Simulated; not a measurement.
# Ge: Mo on a Ge site, part 2 of 4

Aim: put Mo on a Ge site into a supercell of Ge (P6_3/mmc host), relax it, and see where its spin, its levels and any extra charge sit.

DFT PBE, scalar-relativistic, plane waves, PAW. The steps go on from the part before.

## 3. Relaxing the defect cell


Changes to input.yaml since step 2:

```diff
@@ -6,3 +6,3 @@
   atoms:
-    - { symbol: Ge, position: [0.698117, 0.364784, 0.0] }
+    - { symbol: Mo, position: [0.7005782882, 0.3611968564, 0.0006058738], spin: 0.5 }
     - { symbol: Ge, position: [0.198117, 0.864784, 0.0] }
@@ -31,3 +31,3 @@
     - { symbol: Ge, position: [0.385216, 0.051883, 0.0] }
-    - { symbol: Ge, position: [0.885216, 0.551883, 0.0] }
+    - { symbol: Ge, position: [0.8814027075, 0.5548260092, -0.0017732147], spin: 0.5 }
     - { symbol: Ge, position: [0.718549, 0.885216, 0.166667] }
@@ -42,6 +42,6 @@
     - { symbol: Ge, position: [0.551883, 0.71855, 0.833333] }
-    - { symbol: Ge, position: [0.801883, 0.135216, 0.0] }
+    - { symbol: Ge, position: [0.7985428818, 0.1395629393, -0.0010592076], spin: 0.5 }
     - { symbol: Ge, position: [0.301883, 0.635216, 0.0] }
     - { symbol: Ge, position: [0.135216, 0.968549, 0.166667] }
-    - { symbol: Ge, position: [0.635216, 0.468549, 0.166667] }
+    - { symbol: Ge, position: [0.6357672005, 0.4699867073, 0.1643111018], spin: 0.5 }
     - { symbol: Ge, position: [0.46855, 0.801883, 0.333333] }
@@ -52,4 +52,6 @@
     - { symbol: Ge, position: [0.635216, 0.968549, 0.666667] }
-    - { symbol: Ge, position: [0.46855, 0.301883, 0.833333] }
+    - { symbol: Ge, position: [0.4731127975, 0.3037299852, 0.8349487582], spin: 0.5 }
     - { symbol: Ge, position: [0.96855, 0.801883, 0.833333] }
+magnetization:
+  spin_polarized: true
 basis:
@@ -67,5 +69,10 @@
   stress: false
-  eigenvalues: true
+  eigenvalues: false
   bader: false
-  write_density: true
+  write_density: false
   volumetric_format: npy
+  populations: true
+relax:
+  adjacent_minimum: "off"
+  max_steps: 30
+  f_tol: 0.05
```

Launch:

```sh
dft run input.yaml --threads 8 --pin off --max-ram 16384MiB --backend cpu --events-out ev --progress --plain --runs-dir out
```

What it wrote:

```text
settings of this run that can trade accuracy for cost: output.eigenvalues: false. Do not mix this run's numbers with those of runs without the same settings; the input reference describes each key
Warning: RAYON_NUM_THREADS=8 ignored (pool sized by the plan → 8); use --threads N
Engine: dft, aarch64-unknown-linux-gnu
Pseudopotentials: kind: paw
Pseudopotential: Mo, paw, valence charge 14, recommended cutoff 420 eV (normal), Mo.paw
Pseudopotential: Ge, paw, valence charge 14, recommended cutoff 420 eV (normal), Ge.paw
Functional definition: PBE
  parameter kappa = 0.804
  parameter beta = 0.06672455060314922
  exchange = pbe_x(kappa = kappa, mu = beta*pi^2/3)
  correlation = pbe_c(beta = beta)
Crystal: 48 atoms, lattice volume = 1096.000 Å³
Basis set: ecut = 420 eV, 21365 PW (Γ), exchange–correlation on 128×128×192 points (8 copies of the dense FFT grid, shifted against one another)
Bands: 405, of which v1, the nominal top of the filled ones, is band 336 counted from 1 (335 counted from 0)
Symmetry: 1 space group operations
Space group: P1 (ITA 1), of the structure as read, at distance tolerance 1.0e-4 Å
Magnetic group: BNS 1.1 (UNI 1), of the structure as read, at distance tolerance 1.0e-4 Å
k-points: 8
Non-local potential: Mo, projectors of the file, l = 0: 3, l = 1: 2, l = 2: 2, l = 3: 1
Non-local potential: Ge, projectors of the file, l = 0: 2, l = 1: 2, l = 2: 3, l = 3: 1
PAW form: soft (Blöchl's): semilocal exchange-correlation on the pseudo side does not see the compensation charge
PAW one-centre angular grid: Mo, 590 points (default); XC on 64 Gauss nodes
PAW one-centre angular grid: Ge, 590 points (default); XC on 64 Gauss nodes
Initial density: superposition of atomic densities (chi_scale 0.1, normalization cell)
Starting moments: Σ|m| = 2.5 μB on 5 of 48 sites
Initial wavefunctions: pseudopotential atomic-orbital guess
Functional: x = pbe(κ = 0.804, μ = 0.2195149727645171), c = pbe(β = 0.06672455060314922)
iter 1 solved again at ethr=1.68e-3 eV; its pass at ethr=3.10e-3 eV (dr2=1.13e1 eV) is discarded
SCF iter   1: F=—  HF=-206811.663331 eV  |F-HF|=—  |Δ(HF+E_count)|=         —  Δρ=1.76e-2 (↑1.72e-2 ↓1.76e-2)  dr2=1.14e1  dr2_m=8.31e-2  M=1.336 μB ∫|m|=1.378 μB  β_m=0.30  ethr=1.68e-3  ⟨swp⟩=1.6  Hψ=28859  notcnv=0
Mixer restart at iter 1: flushing history
preconditioner: auto → Kerker (q_TF=auto, 2.515 Å⁻¹)  [metal: Δε(μ)=0.009 eV  Ē_g=22.131 eV  σ=0.050 eV  W_gap=0.10  n_scr=300 (ndim 8)  ℏωp=28.9 eV  f_vac=0.007  D(μ)=14.21/eV (n_scr^D=76)]
spin=Collinear: Kerker preconditioning applied to the charge; magnetization (m = ρ↑ − ρ↓) channel mixes plain (no charge-response kernel on spin).
SCF iter   2: F=—  HF=-206813.482131 eV  |F-HF|=—  |Δ(HF+E_count)|=    1.82e0  Δρ=1.40e-2 (↑1.36e-2 ↓1.40e-2)  dr2=7.41e0  dr2_m=6.16e-2  M=1.475 μB ∫|m|=1.495 μB  β_m=0.65  ethr=1.68e-3  ⟨swp⟩=2.0  Hψ=6580  notcnv=0
SCF iter   3: F=—  HF=-206815.984277 eV  |F-HF|=—  |Δ(HF+E_count)|=    2.50e0  Δρ=3.56e-3 (↑3.56e-3 ↓2.93e-3)  dr2=1.24e0  dr2_m=2.15e-2  M=1.895 μB ∫|m|=1.928 μB  β_m=0.78  ethr=1.10e-3  ⟨swp⟩=2.1  Hψ=12965  notcnv=0  defer=476
SCF iter   4: F=—  HF=-206815.945052 eV  |F-HF|=—  |Δ(HF+E_count)|=   3.92e-2  Δρ=2.01e-3 (↑1.75e-3 ↓2.01e-3)  dr2=3.10e-1  dr2_m=6.34e-3  M=1.999 μB ∫|m|=2.103 μB  β_m=0.72  ethr=1.84e-4  ⟨swp⟩=2.4  Hψ=12697  notcnv=0  defer=594
SCF iter   5: F=—  HF=-206815.968085 eV  |F-HF|=—  |Δ(HF+E_count)|=   2.30e-2  Δρ=1.13e-3 (↑7.77e-4 ↓1.13e-3)  dr2=6.63e-2  dr2_m=2.24e-3  M=2.000 μB ∫|m|=2.165 μB  β_m=0.86  ethr=4.62e-5  ⟨swp⟩=2.0  Hψ=12446  notcnv=0  defer=779
preconditioner: auto → Resta (q_TF=auto, 2.515 Å⁻¹)  ε∞=2.7  [insulator: Δε(μ)=0.211 eV  Ē_g=22.192 eV  σ=0.050 eV  W_gap=1.00  n_scr=300 (ndim 8)  ℏωp=28.9 eV  f_vac=0.051  D(μ)=0.03/eV (n_scr^D=0)  ε∞_Penn≈2.7]
spin=Collinear: Resta preconditioning applied to the charge; magnetization (m = ρ↑ − ρ↓) channel mixes plain (no charge-response kernel on spin).
SCF iter   6: F=—  HF=-206816.024267 eV  |F-HF|=—  |Δ(HF+E_count)|=         —  Δρ=8.00e-4 (↑8.00e-4 ↓2.99e-4)  dr2=2.25e-2  dr2_m=1.62e-3  M=2.000 μB ∫|m|=2.225 μB  β_m=0.86  ethr=9.87e-6  ⟨swp⟩=2.2  Hψ=12246  notcnv=0  defer=779
SCF iter   7: F=—  HF=-206816.033535 eV  |F-HF|=—  |Δ(HF+E_count)|=   9.27e-3  Δρ=1.72e-4 (↑1.65e-4 ↓1.72e-4)  dr2=1.21e-2  dr2_m=5.75e-5  M=2.000 μB ∫|m|=2.237 μB  β_m=0.75  ethr=3.34e-6  ⟨swp⟩=2.0  Hψ=12518  notcnv=0  defer=779
SCF iter   8: F=—  HF=-206816.032803 eV  |F-HF|=—  |Δ(HF+E_count)|=   7.32e-4  Δρ=9.53e-5 (↑9.53e-5 ↓9.01e-5)  dr2=1.66e-3  dr2_m=2.14e-5  M=2.000 μB ∫|m|=2.239 μB  β_m=0.73  ethr=1.80e-6  ⟨swp⟩=2.0  Hψ=7112  notcnv=0  defer=779
SCF iter   9: F=—  HF=-206816.033238 eV  |F-HF|=—  |Δ(HF+E_count)|=   4.35e-4  Δρ=3.71e-5 (↑3.63e-5 ↓3.71e-5)  dr2=1.15e-4  dr2_m=2.57e-6  M=2.000 μB ∫|m|=2.240 μB  β_m=0.84  ethr=2.47e-7  ⟨swp⟩=2.0  Hψ=9599  notcnv=0  defer=779
SCF iter  10: F=—  HF=-206816.033375 eV  |F-HF|=—  |Δ(HF+E_count)|=   1.37e-4  Δρ=1.41e-5 (↑1.41e-5 ↓1.36e-5)  dr2=2.64e-5  dr2_m=1.70e-7  M=2.000 μB ∫|m|=2.241 μB  β_m=0.78  ethr=1.72e-8  ⟨swp⟩=2.0  Hψ=11858  notcnv=0  defer=779
SCF iter  11: F=-206816.033376 eV  HF=-206816.033383 eV  |F-HF|=6.25e-6  |Δ(HF+E_count)|=   7.82e-6  Δρ=7.90e-6 (↑7.90e-6 ↓6.16e-6)  dr2=8.11e-6  dr2_m=2.02e-8  M=2.000 μB ∫|m|=2.241 μB  ethr=3.93e-9  ⟨swp⟩=2.0  Hψ=18315  notcnv=0
SCF 1 converged in 11 iterations: F = -206816.033376 eV  dr2 = 8.11e-6
relax step   1: F+E_penalty+E_count = -206816.03337644 eV  Δ(F+E_penalty+E_count) = +0.000e0 eV  max|allowed force component| = 1.201e0 eV/Å  Δτ_max = 0.0000 Å  (11 SCF iters, dr2 threshold 6.25e-5 eV, accepted)
[... 14 lines left out ...]
relax step   2: F+E_penalty+E_count = -206816.16070179 eV  Δ(F+E_penalty+E_count) = -1.273e-1 eV  max|allowed force component| = 1.351e-1 eV/Å  Δτ_max = 0.0871 Å  (7 SCF iters, dr2 threshold 9.01e-5 eV, accepted)
[... 11 lines left out ...]
relax step   3: F+E_penalty+E_count = -206816.16458445 eV  Δ(F+E_penalty+E_count) = -3.883e-3 eV  max|allowed force component| = 3.061e-2 eV/Å  Δτ_max = 0.0268 Å  (8 SCF iters, accepted)
SCF converged after 8 iterations
Magnetization: 2.0000 μB (337.0000 up, 335.0000 down)
Absolute magnetization: 2.2782 μB (∫|ρ↑−ρ↓|, with the PAW one-centre terms)
Spin contamination: 0.0418 ħ² per cell (⟨S²⟩ above its minimum at these occupations)
Per-site moments (μB) at R_I (Å): [(1.1881518525436272, 1.0187000709809244), (-0.0011888003157482906, 1.0119832542356846), (0.010586085407216252, 1.011152255041272), (0.010298278726675273, 1.0115918739126601), (0.0027060516527971507, 1.0081370006059545), (0.009124874552855988, 1.0106024911677456), (-0.00033858303468716253, 1.010565036679197), (-0.00035141483070059146, 1.0103148843318897), (0.0027267160911202785, 1.0081245262991914), (0.00910893063283812, 1.0104384234825845), (0.010426716012764254, 1.0116458908532047), (0.010457419041478757, 1.01080077442389), (0.007987928003015732, 1.012337945328446), (0.008335118840548304, 1.0106347346734617), (0.008508929301539384, 1.0101005787659945), (0.008204665414227768, 1.0117790580515846), (0.0006174376618520079, 1.011542519610937), (0.0004976844844618189, 1.0113122810363844), (0.0006746157136693041, 1.0105817667418304), (0.0006913920652219624, 1.0108600742271232), (0.000621930214767451, 1.0115548470999431), (0.0004995223886999663, 1.0108681827301456), (0.008238986793546248, 1.011575104483504), (0.008632881696873776, 1.0103785061455541), (-0.0011599371279537817, 1.0150136350091932), (-0.016472891058683135, 1.0157770462119344), (0.0016305975158059057, 1.0106990211364317), (0.001809151329264873, 1.0101005787659945), (0.0003695161963172298, 1.0105817667418304), (0.0017693535080365369, 1.0110854995797716), (1.6221537238233964e-5, 1.0116243349068468), (9.31820976257422e-6, 1.0114301583067324), (0.0003684013044308, 1.0108600742271232), (0.0018036706298801219, 1.0112110182388865), (0.001813094531950479, 1.0103785061455541), (0.0016598085742815817, 1.0106347346734617), (-0.01666871114632388, 1.0122561229782734), (0.002685382651699079, 1.0119832542356846), (0.003469444275794347, 1.0097359240184753), (-0.016893721614998834, 1.0115918739126601), (0.002260763947083089, 1.0081370006059545), (0.0007639171755403443, 1.0106024911677456), (0.0018840177542690983, 1.008887134795826), (0.0018803987509349767, 1.0087347826274318), (0.002307581760609056, 1.0081245262991914), (0.0007512168416596467, 1.0104384234825845), (-0.016865976904509056, 1.0116458908532047), (0.003397751768894919, 1.0096091302634433)]
Free energy (F): -206816.164584 eV
Harris-Foulkes:  -206816.164585 eV  (|F-HF|=7.82e-8)
Internal energy: -206816.164574 eV  (E = F + TS)
E sigma→0 (E₀):  -206816.164579 eV
Entropy (-TS):   -0.000010 eV (-0.000 meV/atom)
Fermi energy:    8.487118 eV
--- Per-component energies (eV) ---
  E_band       = -7237.690109
  E_kinetic    = 5681.790189
  E_local      = -117829.258375  (includes V_loc(G=0)·N_el)
  E_nonlocal   = 19818.898878
  E_hartree    = 51605.073571
  E_xc         = -3734.367196
  E_vxc        = -3264.449059  (∫ρ·V_xc dr)
  E_paw        = -98137.171823  (= ΣΔE_a)
  E_vpaw       = -14854.839968  (= ΣTr[D̂ρ^β])
  E_aug_tail   = 0.016903  (compensation charges beyond the density's cutoff)
  E_ewald      = -64221.146721
  E_smearing   = -0.000010  (= −TS)
  E_closure    = 0.000000  (closes the sum)
  Σ components = -206816.164584   (vs F -206816.164584, Δ=0.00e0)
--- Forces (eV/Å), atoms counted from 1 ---
  atom   1  Mo     0.00991713    -0.01675230    -0.00342965
  atom   2  Ge    -0.01109831     0.00819139     0.03061405
  atom   3  Ge    -0.01908093     0.02769702     0.00131269
  atom   4  Ge     0.01335262    -0.00758449    -0.01355919
  atom   5  Ge     0.00494971    -0.01204364     0.01613073
  atom   6  Ge     0.01657604     0.02420773    -0.00078671
  atom   7  Ge     0.02076245     0.00742304     0.01247822
  atom   8  Ge     0.00408835    -0.01917678     0.01681760
  atom   9  Ge     0.01042381    -0.00359797     0.01863522
  atom  10  Ge    -0.00820934    -0.02033014    -0.00345676
  atom  11  Ge     0.01659846    -0.00432777    -0.00902788
  atom  12  Ge    -0.02887048     0.00692959    -0.00196615
  atom  13  Ge    -0.00689034     0.00225882     0.01274755
  atom  14  Ge     0.01263893    -0.00641479    -0.01091437
  atom  15  Ge    -0.01710890    -0.01346669    -0.00933475
  atom  16  Ge     0.00094603    -0.00786521     0.01923533
  atom  17  Ge    -0.00256015     0.00758337    -0.00689838
  atom  18  Ge    -0.00615439    -0.00563837    -0.01669457
  atom  19  Ge     0.01691012     0.00195549    -0.00686413
  atom  20  Ge     0.00744812    -0.01385788    -0.00791836
  atom  21  Ge    -0.00920296    -0.00250429    -0.01106761
  atom  22  Ge    -0.00453222     0.01316131    -0.01249296
  atom  23  Ge     0.00526553     0.01235871     0.01490359
  atom  24  Ge     0.00331717     0.02185052    -0.01156654
  atom  25  Ge     0.00176915    -0.00232063    -0.02185476
  atom  26  Ge    -0.00504263     0.00469199     0.01435409
  atom  27  Ge     0.00819719     0.02219314     0.02543078
  atom  28  Ge     0.02059430    -0.00865277     0.01139376
  atom  29  Ge    -0.01188855    -0.00127522     0.01478637
  atom  30  Ge    -0.00158014     0.01951600     0.01439982
  atom  31  Ge     0.00368235     0.00445319     0.01389221
  atom  32  Ge    -0.00093551    -0.00870568     0.00857493
  atom  33  Ge    -0.00451144    -0.00383596     0.02056017
  atom  34  Ge    -0.01655817    -0.00104817     0.01193028
  atom  35  Ge     0.01119866    -0.00784107     0.02067534
  atom  36  Ge    -0.01236458    -0.01996825     0.02304701
  atom  37  Ge    -0.00348244     0.00427107    -0.00563946
  atom  38  Ge     0.01333615    -0.00866478    -0.01422421
  atom  39  Ge    -0.00118290    -0.02510082    -0.02557042
  atom  40  Ge     0.00261073     0.00339299    -0.00745410
  atom  41  Ge    -0.02381763     0.01296491    -0.01412187
  atom  42  Ge     0.00486419     0.00678207    -0.01376614
  atom  43  Ge    -0.01018493    -0.02605129    -0.01644314
  atom  44  Ge     0.01602041     0.02530401    -0.01593776
  atom  45  Ge    -0.02102199     0.01547782    -0.01680530
  atom  46  Ge    -0.01676484    -0.01708717    -0.01142055
  atom  47  Ge    -0.00101255    -0.00084240    -0.00703953
  atom  48  Ge     0.01858359     0.01229819    -0.02564111
  max |Σ_I F_I| component: 2.34e-5 eV/Å
--- Relaxed structure (3 steps of the walk, 3 accepted, 0 SCFs on fresh bases) ---
  F+E_penalty+E_count = -206816.16458445 eV   max|allowed force component| = 3.061e-2 eV/Å
  atoms:
    - { symbol: Mo, position: [0.6954778266966626, 0.36270905931336006, 0.0002075215436572464] }
    - { symbol: Ge, position: [0.20000133682892618, 0.8663837771614609, -3.474068277609099e-5] }
    - { symbol: Ge, position: [0.032178435895179026, 0.1984172590867853, 0.16723004576738182] }
    - { symbol: Ge, position: [0.5312862926943347, 0.699501996049082, 0.1672156155190555] }
    - { symbol: Ge, position: [0.36568495972167614, 0.03182864515668273, 0.3335580426991379] }
    - { symbol: Ge, position: [0.8658408658071162, 0.5322548420745686, 0.3342891792385307] }
    - { symbol: Ge, position: [0.6986118510593969, 0.8651445363879464, 0.5003204324722528] }
    - { symbol: Ge, position: [0.1982000124839395, 0.36483021981330327, 0.4996076458631038] }
    - { symbol: Ge, position: [0.03214219117981841, 0.6982890010265373, 0.666415214333689] }
    - { symbol: Ge, position: [0.5313812957785186, 0.1979346139224447, 0.6655592826596873] }
    - { symbol: Ge, position: [0.3640316517655018, 0.5319318473617503, 0.8325933440709079] }
    - { symbol: Ge, position: [0.8649135645621233, 0.031168704504873402, 0.8325498078832106] }
    - { symbol: Ge, position: [0.11490014781982694, 0.44918773480926233, -3.9068820815502114e-5] }
    - { symbol: Ge, position: [0.6160946189652875, 0.9462090556359443, -9.203132439367101e-5] }
    - { symbol: Ge, position: [0.44781824372158663, 0.28291976359126647, 0.16806358589237533] }
    - { symbol: Ge, position: [0.9490397086016487, 0.7817803365646053, 0.16650244758465582] }
    - { symbol: Ge, position: [0.7815008773814547, 0.11475356293436831, 0.33314073389804477] }
    - { symbol: Ge, position: [0.28134940206049064, 0.6151730635619853, 0.3333844581978151] }
    - { symbol: Ge, position: [0.1146785601459562, 0.9482364821514762, 0.4995268890381376] }
    - { symbol: Ge, position: [0.6150897845115189, 0.4485376380546544, 0.5003089958008264] }
    - { symbol: Ge, position: [0.44828175766930267, 0.7816609248953055, 0.6667497046008661] }
    - { symbol: Ge, position: [0.9477539167363502, 0.2818395258081986, 0.6664803228719598] }
    - { symbol: Ge, position: [0.7823638557382597, 0.6154406327551676, 0.8331946302956221] }
    - { symbol: Ge, position: [0.27963081615751084, 0.11490999035803143, 0.8317402256266038] }
    - { symbol: Ge, position: [0.3876106788485266, 0.05397243441926686, -0.0001296385622705093] }
    - { symbol: Ge, position: [0.8826337112826141, 0.5497451226342387, -0.0002379750932657576] }
    - { symbol: Ge, position: [0.7189149103063232, 0.8845739357890805, 0.16701285994982057] }
    - { symbol: Ge, position: [0.21767091525015592, 0.3853915860613618, 0.16642084722151512] }
    - { symbol: Ge, position: [0.05176184807399822, 0.7187367734735656, 0.3331922099906455] }
    - { symbol: Ge, position: [0.5520501038333835, 0.21830040047530025, 0.33375940422723277] }
    - { symbol: Ge, position: [0.38524475555476456, 0.5518747145403502, 0.4998790497377613] }
    - { symbol: Ge, position: [0.8853400846761948, 0.05199401040493956, 0.5000628210207558] }
    - { symbol: Ge, position: [0.7184403781566506, 0.3854701996734019, 0.6667502541727732] }
    - { symbol: Ge, position: [0.21816792165597756, 0.8845557865993464, 0.6660328013046488] }
    - { symbol: Ge, position: [0.05106008532649048, 0.21902540866949166, 0.8334218995608691] }
    - { symbol: Ge, position: [0.5516960925623722, 0.7174572174247857, 0.8328174825226061] }
    - { symbol: Ge, position: [0.8028269829202153, 0.13273420981048079, -0.0001374886766604133] }
    - { symbol: Ge, position: [0.3024312331772814, 0.6360885934481875, -0.00011396203441825514] }
    - { symbol: Ge, position: [0.13695799744951698, 0.9689589195146671, 0.16693956649111524] }
    - { symbol: Ge, position: [0.6343771760501772, 0.47006579118325753, 0.16877415520390146] }
    - { symbol: Ge, position: [0.46839880933430833, 0.8029145407094003, 0.3341723186015075] }
    - { symbol: Ge, position: [0.9682771775451249, 0.3021176347330916, 0.3333176288870364] }
    - { symbol: Ge, position: [0.8022156431989131, 0.6360161069207579, 0.501031019710495] }
    - { symbol: Ge, position: [0.3010367058291564, 0.13502242407673365, 0.4988552945405774] }
    - { symbol: Ge, position: [0.13416130380428215, 0.46870818416782295, 0.6657341863499189] }
    - { symbol: Ge, position: [0.6348588883476438, 0.9688763945422714, 0.6666375179095734] }
    - { symbol: Ge, position: [0.46599395578173297, 0.30121198477484934, 0.8313646963960133] }
    - { symbol: Ge, position: [0.9700425425518091, 0.8021319103742903, 0.8330040770383116] }
--- Löwdin populations: 48 sites ---
  site symbol       q [e]    m [muB]
     0     Mo     13.7209     1.8272
     1     Ge     13.9792    -0.0027
     2     Ge     13.9787     0.0272
     3     Ge     13.9779     0.0266
     4     Ge     13.9803     0.0058
     5     Ge     13.9788     0.0237
     6     Ge     13.9770    -0.0010
     7     Ge     13.9769    -0.0011
     8     Ge     13.9803     0.0059
     9     Ge     13.9785     0.0236
    10     Ge     13.9779     0.0269
    11     Ge     13.9784     0.0269
    12     Ge     13.9727     0.0192
    13     Ge     13.9754     0.0199
    14     Ge     13.9743     0.0200
    15     Ge     13.9742     0.0200
    16     Ge     13.9796     0.0012
    17     Ge     13.9790     0.0014
    18     Ge     13.9789     0.0016
    19     Ge     13.9790     0.0017
    20     Ge     13.9796     0.0012
    21     Ge     13.9790     0.0014
    22     Ge     13.9740     0.0201
    23     Ge     13.9744     0.0203
    24     Ge     13.9792    -0.0014
    25     Ge     14.0752    -0.0514
    26     Ge     13.9750     0.0032
    27     Ge     13.9755     0.0037
    28     Ge     13.9745     0.0004
    29     Ge     13.9792     0.0039
    30     Ge     13.9776     0.0001
    31     Ge     13.9776     0.0001
    32     Ge     13.9744     0.0004
    33     Ge     13.9793     0.0040
    34     Ge     13.9756     0.0037
    35     Ge     13.9750     0.0033
    36     Ge     14.0743    -0.0516
    37     Ge     13.9773     0.0069
    38     Ge     13.9741     0.0078
    39     Ge     14.0747    -0.0522
    40     Ge     13.9756     0.0057
    41     Ge     13.9756     0.0026
    42     Ge     13.9743     0.0047
    43     Ge     13.9742     0.0047
    44     Ge     13.9756     0.0058
    45     Ge     13.9756     0.0026
    46     Ge     14.0747    -0.0523
    47     Ge     13.9739     0.0076
  spilling = 0.001454 (of n_electrons = 672.000000)
settings of this run that can trade accuracy for cost: output.eigenvalues: false. Do not mix this run's numbers with those of runs without the same settings; the input reference describes each key
```

Run time: 5.4 min. Hardware: 8 threads of Arm Neoverse V2, shared host; peak memory 12 GiB.

```
step  energy from step 1 (eV)  largest force component (eV/Å)
   1                    0.000                           1.201
   2                   -0.127                           0.135
   3                   -0.131                           0.031
```

(Part 2 of 4 ends here.)
